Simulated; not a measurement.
# NO on a Zr(100) slab cut from the P6_3/mmc phase: bond length against height over the surface

Method: DFT PBE, scalar-relativistic, plane waves, PAW.

### Step 1. The system as given

Symmetry: P6_3/mmc, No. 194, hexagonal system. The conventional cell has a = 3.232 Å, b = 3.232 Å, c = 5.147 Å, α = 90.00°, β = 90.00°, γ = 120.00°. Around Zr (site symmetry -6m2) lie 12 Zr at 3.18 to 3.23 Å.

As a file:

```xyz
2
Lattice="3.2320 0.0000 0.0000 -1.6160 2.7990 0.0000 0.0000 0.0000 5.1470" Properties=species:S:1:pos:R:3 pbc="T T T"
Zr    0.0000    1.8660    1.2868
Zr    1.6160    0.9330    3.8603
```

Source of the structure: the Crystallography Open Database.

### Step 6. Plan of the scan

Atoms count from 1 in the order of the input.

NO lies flat over one site of a rigid substrate while its bond length and height are varied.

First coordinate, distance N9-O10: 8 values from 1.060 to 3.060 Å. Second coordinate, height of the NO axis above the plane of Zr7: 8 values from 0.80 to 3.60 Å.

Nothing else is relaxed. Points are written as (first, second).

(The set-up runs are not shown.)

### Step 7. The run at (1.060 Å, 3.00 Å)

Contents of input.yaml:

```yaml
crystal:
  lattice:
    - [6.465579719, 0.0, 0.0]
    - [0.0, 5.1691196956, 0.0]
    - [0.0, 0.0, 21.4770873995]
  atoms:
    - { symbol: Zr, position: [0.0, 0.75, 0.1862449934] }
    - { symbol: Zr, position: [0.5, 0.75, 0.1862449934] }
    - { symbol: Zr, position: [0.25, 0.25, 0.2296971631] }
    - { symbol: Zr, position: [0.75, 0.25, 0.2296971631] }
    - { symbol: Zr, position: [0.25, 0.75, 0.3072330536] }
    - { symbol: Zr, position: [0.75, 0.75, 0.3072330536] }
    - { symbol: Zr, position: [0.0, 0.25, 0.3481425233] }
    - { symbol: Zr, position: [0.5, 0.25, 0.3481425233] }
    - { symbol: "N", position: [0.2930274588, 0.5, 0.4878262683], spin: 1.0 }
    - { symbol: O, position: [0.4569725412, 0.5, 0.4878262683] }
basis:
  ecutwfc: 420
kpoints:
  mp_grid: { grid: [4, 5, 1] }
hamiltonian:
  xc: pbe
scf:
  occupations: { method: gaussian, width: 0.1 }
output:
  forces: true
  eigenvalues: true
  populations: true
magnetization:
  spin_polarized: true
efield:
  axis: 3
  dipole_correction: true
  ramp_width: 0.04
```

Command:

```
$ dft run input.yaml --threads 4 --pin off --max-ram 12288MiB --backend cpu --events-out ev --progress --plain --runs-dir out
```

**Question.** How long does this run take on 4 threads of AMD EPYC 9R45 (Zen 5), shared host, and how much memory does it need?

About 24 s, with a peak of 1.8 GiB.
